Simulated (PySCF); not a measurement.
**Lithium Potassium (KLi): geometry, electronic excitations**

Aim: predict the electronic excitations of Lithium Potassium (KLi) (`[Li][K]`).

Computed with PySCF 2.14.0, with density-fitted response routines of our own, on a single molecule in the gas phase. Atoms count from 0, in the outputs and in this text.

## (1) The molecule as given

2 atoms, charge 0, multiplicity 1; geometry from: GFN2-xTB.

Bonds of the start (Å): Li0–K1 2.86.

## (2) Geometry optimisation at PBE0-D3(BJ)/def2-SVP

Job settings and geometry (Å):

```
{"job": {"xc": "PBE0", "basis": "def2-SVP", "d3": "d3bj", "grid": 1, "kind": "geom"}, "charge": 0, "multiplicity": 1}
Li     1.430490    -0.005130    -0.006470
K     -1.424970     0.007670    -0.021830
```

**Question.** This job is followed by: TDDFT PBE0/def2-TZVPD, vertical, gas phase, core orbitals frozen in the response. What will the session give for the following? point group; rotational constants (main isotopes); lowest singlet (PBE0/def2-TZVPD); lowest triplet.

The runs gave:

| quantity | value |
| --- | --- |
| point group | C∞v |
| rotational constants (main isotopes) | 7.19, 7.19 GHz |
| lowest singlet (PBE0/def2-TZVPD) | 1.73 eV (718 nm), f = 0.560 |
| lowest triplet | 0.72 eV |

Relaxing lowered the energy by 0.203 eV in 5 steps; the close pair that moved most is Li0–K1, from 2.856 to 3.439 Å. The first singlet state (HOMO→LUMO 0.99) lies at 1.73 eV and is bright; of the 10 states computed, the strongest absorption comes from states 2 to 3 together at 2.18 eV. State 1 absorbs in the visible (718 nm). The lowest triplet lies 1.01 eV below the lowest singlet (triplets in Tamm-Dancoff, singlets in full TDDFT). The dipole moment, 3.47 D, compares with 3.45 D measured.

**Sources of the measured values.**

From NIST CCCBDB Release 22 (SRD 101), experimental dipoles, for the gas: dipole moment 3.45 D.

Wall-clock times with 2 atoms in the input: TDDFT PBE0/def2-TZVPD, 1.6 s; PBE0-D3(BJ)/def2-SVP geometry optimisation, 3.2 s. They ran on one thread (processor not recorded). Each time covers all that its run computed.
